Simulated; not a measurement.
**C2H2Cl2Si: reading failed and doubtful runs**

Aim: try 3 inputs for C2H2Cl2Si as typed, read how each ends, and find what has to change.

Program: an electronic-structure code, Gaussian basis. Level of theory: the settings change from run to run. These are calculated values, not measurements.

### 1 The molecule

An earlier PBE0-D4 in a triple-zeta def2 set relaxation fixed the geometry.

SMILES `ClC1=C(Cl)[SiH2]1`, 7 atoms, charge 0, spin multiplicity 1.

Atoms are counted from 1 here; the program's logs count them from 0.

Bond lengths: Cl1–C2 1.692 Å, C2–C3 1.328 Å, C2–Si5 1.816 Å, C3–Cl4 1.692 Å, C3–Si5 1.816 Å, Si5–H6 1.482 Å, Si5–H7 1.482 Å. Angles: Cl1–C2–C3 136.5°, Cl1–C2–Si5 154.9°, C3–C2–Si5 68.5°, C2–C3–Cl4 136.5°, C2–C3–Si5 68.5°, Cl4–C3–Si5 154.9°, C2–Si5–C3 42.9°, C2–Si5–H6 121.6°, C2–Si5–H7 121.6°, C3–Si5–H6 121.6°, C3–Si5–H7 121.6°, H6–Si5–H7 111.4°.

Coordinates:

```
Cl   -0.29535   -1.72185    1.93585
C    -0.09786   -0.61128    0.67530
C     0.36470   -0.63804   -0.56930
Cl    1.02245   -1.79804   -1.61004
Si   -0.20081    1.02411   -0.10663
H    -1.48819    1.57122   -0.59682
H     0.75637    2.10589    0.22583
```

### 2 Input 1

Input file in.yaml:

```yaml
crystal:
  periodic: [true, true, true]
  atoms:
    - {symbol: Cl, position_ang: [-0.295353, -1.721850, 1.935854]}
    - {symbol: C, position_ang: [-0.097865, -0.611284, 0.675304]}
    - {symbol: C, position_ang: [0.364704, -0.638040, -0.569297]}
    - {symbol: Cl, position_ang: [1.022448, -1.798045, -1.610036]}
    - {symbol: Si, position_ang: [-0.200811, 1.024108, -0.106634]}
    - {symbol: H, position_ang: [-1.488192, 1.571224, -0.596819]}
    - {symbol: H, position_ang: [0.756369, 2.105887, 0.225828]}
basis:
  gaussian: {orbitals: cc-pVTZ}
hamiltonian: {xc: {name: PBE0-DH}}
scf: {lower_state_search: full}
output: {forces: true}
```

Started as:

```sh
$ dft run in.yaml --threads 2 --pin off --events-out ev --progress --plain --max-ram 4352MiB
```

The log of the run:

```text
Error: YAML parse error: error: line 2 column 3: crystal: missing field `lattice` (a structure is typed as `lattice` and `atoms`, a molecule's as `atoms` in Å alone, or read from a run's directory, `checkpoint`)
 --> <input>:2:3
  |
1 | crystal:
2 |   periodic: [true, true, true]
  |   ^ crystal: missing field `lattice` (a structure is typed as `lattice` and `atoms`, a molecule's as `atoms` in Å alone, or read from a run's directory, `checkpoint`)
3 |   atoms:
4 |     - {symbol: Cl, position_ang: [-0.295353, -1.721850, 1.935854]}
  |
```

Wall time 0.05 s (2 threads of Arm Neoverse V1, shared host).

What is wrong: The program refused the input. The molecule is marked periodic without a cell. Cure: set periodic to false, or give a lattice.

### 3 Input 2

Input file in.yaml:

```yaml
crystal:
  periodic: [false, false, false]
  atoms:
    - {symbol: Cl, position_ang: [-0.295353, -1.721850, 1.935854]}
    - {symbol: C, position_ang: [-0.097865, -0.611284, 0.675304]}
    - {symbol: C, position_ang: [0.364704, -0.638040, -0.569297]}
    - {symbol: Cl, position_ang: [1.022448, -1.798045, -1.610036]}
    - {symbol: Si, position_ang: [-0.200811, 1.024108, -0.106634]}
    - {symbol: H, position_ang: [-1.488192, 1.571224, -0.596819]}
    - {symbol: H, position_ang: [0.756369, 2.105887, 0.225828]}
basis:
  gaussian: {orbitals: cc-pVTZ}
total_charge: 4
hamiltonian: {xc: {name: BHLYP}, dispersion: d3bj}
output: {forces: true}
```

The command is unchanged.

The log of the run, cut to the lines that bear on the results:

```text
Functional definition: BHLYP
  name "BHLYP"
  cite "Becke, J. Chem. Phys. 98, 1372 (1993) doi:10.1063/1.464304"
  cite "Becke, Phys. Rev. A 38, 3098 (1988) doi:10.1103/PhysRevA.38.3098"
  cite "Lee, Yang & Parr, Phys. Rev. B 37, 785 (1988) doi:10.1103/PhysRevB.37.785"
[...]
1487 factors; their error is unknown
[...]
mean field -34951.03704558 eV, -1284.4269207612 hartree, gradient 2.2e-6 eV, S^2 0.000000; 12 other end points of the search recorded, 0 dependent functions left out
[...]
reference -34951.03721274 eV, -1284.4269269042 hartree; 29, 29 occupied and 161, 161 virtual orbitals, 1487 factors
Total energy: -34951.36747489 eV, -1284.4390638145 hartree
Atom 0 at    -0.295353    -1.721850     1.935854 Å, force    -0.150286     2.839166    -1.435038 eV/Å
Atom 1 at    -0.097865    -0.611284     0.675304 Å, force     0.603737    -7.401670     3.162294 eV/Å
Atom 2 at     0.364704    -0.638040    -0.569297 Å, force     2.418689    -7.507401    -1.719349 eV/Å
Atom 3 at     1.022448    -1.798045    -1.610036 Å, force    -1.011014     2.889304     0.880780 eV/Å
Atom 4 at    -0.200811     1.024108    -0.106634 Å, force    -1.582388     7.805359    -0.755404 eV/Å
Atom 5 at    -1.488192     1.571224    -0.596819 Å, force    -1.660647     0.325265    -0.624069 eV/Å
Atom 6 at     0.756369     2.105887     0.225828 Å, force     1.381908     1.049977     0.490786 eV/Å
Dipole moment:    -0.255612     1.261112    -0.122179 e Å
```

Wall time 33 s (2 threads of Arm Neoverse V1, shared host); peak memory 0.73 GiB.

Diagnosis: It ended without an error, which proves nothing about the input. The charge is far from anything that the molecule holds. It asks for charge +4; the species has 0. Its energy belongs to another ion. Cure: type the charge that the molecule really has.

### 4 Input 3

Input file in.yaml:

```yaml
crystal:
  periodic: [false, false, false]
  atoms:
    - {symbol: Cl, position_ang: [-0.295676, -1.713665, 2.079896]}
    - {symbol: C, position_ang: [0.068974, -0.562271, 0.665086]}
    - {symbol: C, position_ang: [0.347025, -0.644251, -0.448967]}
    - {symbol: Cl, position_ang: [1.065925, -1.762614, -1.604936]}
    - {symbol: Si, position_ang: [-0.143497, 1.069924, -0.007656]}
    - {symbol: H, position_ang: [-1.327530, 1.622197, -0.503602]}
    - {symbol: H, position_ang: [0.751224, 2.099140, 0.214989]}
basis:
  gaussian: {orbitals: "6-31++G**"}
total_charge: 1
magnetization: {spin_polarized: true, initial_magnetization: 1}
hamiltonian: {xc: {name: HF}, pseudopotentials: {relativity: scalar}}
correlation: {method: mp2}
accuracy: high
scf: {lower_state_search: off}
outputs: {forces: true}
```

The command is unchanged.

The log of the run:

```text
Error: YAML parse error: error: line 19 column 1: unknown field `outputs`, expected one of crystal, accuracy, basis, kpoints, hamiltonian, magnetization, projection, total_charge, correlation, batch, efield, external_charges, scf, relax, neb, saddle, md, ramp, phonons, dielectric, real_time, elastic, magnetic_configurations, gw, evaluate, workflow, output, checkpoint, execution
  --> <input>:19:1
   |
17 | accuracy: high
18 | scf: {lower_state_search: off}
19 | outputs: {forces: true}
   | ^ unknown field `outputs`, expected one of crystal, accuracy, basis, kpoints, hamiltonian, magnetization, projection, total_charge, correlation, batch, efield, external_charges, scf, relax, neb, saddle, md, ramp, phonons, dielectric, real_time, elastic, magnetic_configurations, gw, evaluate, workflow, output, checkpoint, execution
```

It took 0.05 s on 2 threads of Arm Neoverse V1, shared host.

**Diagnosis.** Refused before any calculation. The input holds a key that doesn't belong there. It also asks for charge 1 and multiplicity 2, another species or state than the molecule above. Its coordinates are also moved off the relaxed structure. To mend it, remove the key, or spell it as the input reference has it, and set charge and spin to those of the species named.

### 5 Summary

```csv
input,level,ended,cause,time
1,PBE0-DH/cc-pVTZ,refused,the molecule is marked periodic without a cell,0.05 s
2,BHLYP/cc-pVTZ,converged,the charge is far from anything that the molecule holds,33 s
3,MP2/6-31++G**,refused,the input holds a key that doesn't belong there,0.05 s
```

**Reading.** 2 refused, 1 converged. A refusal costs next to no computing time. The dangerous case is the input that converges on a wrong geometry, charge, spin, basis or grid: often only a look at the input shows it.
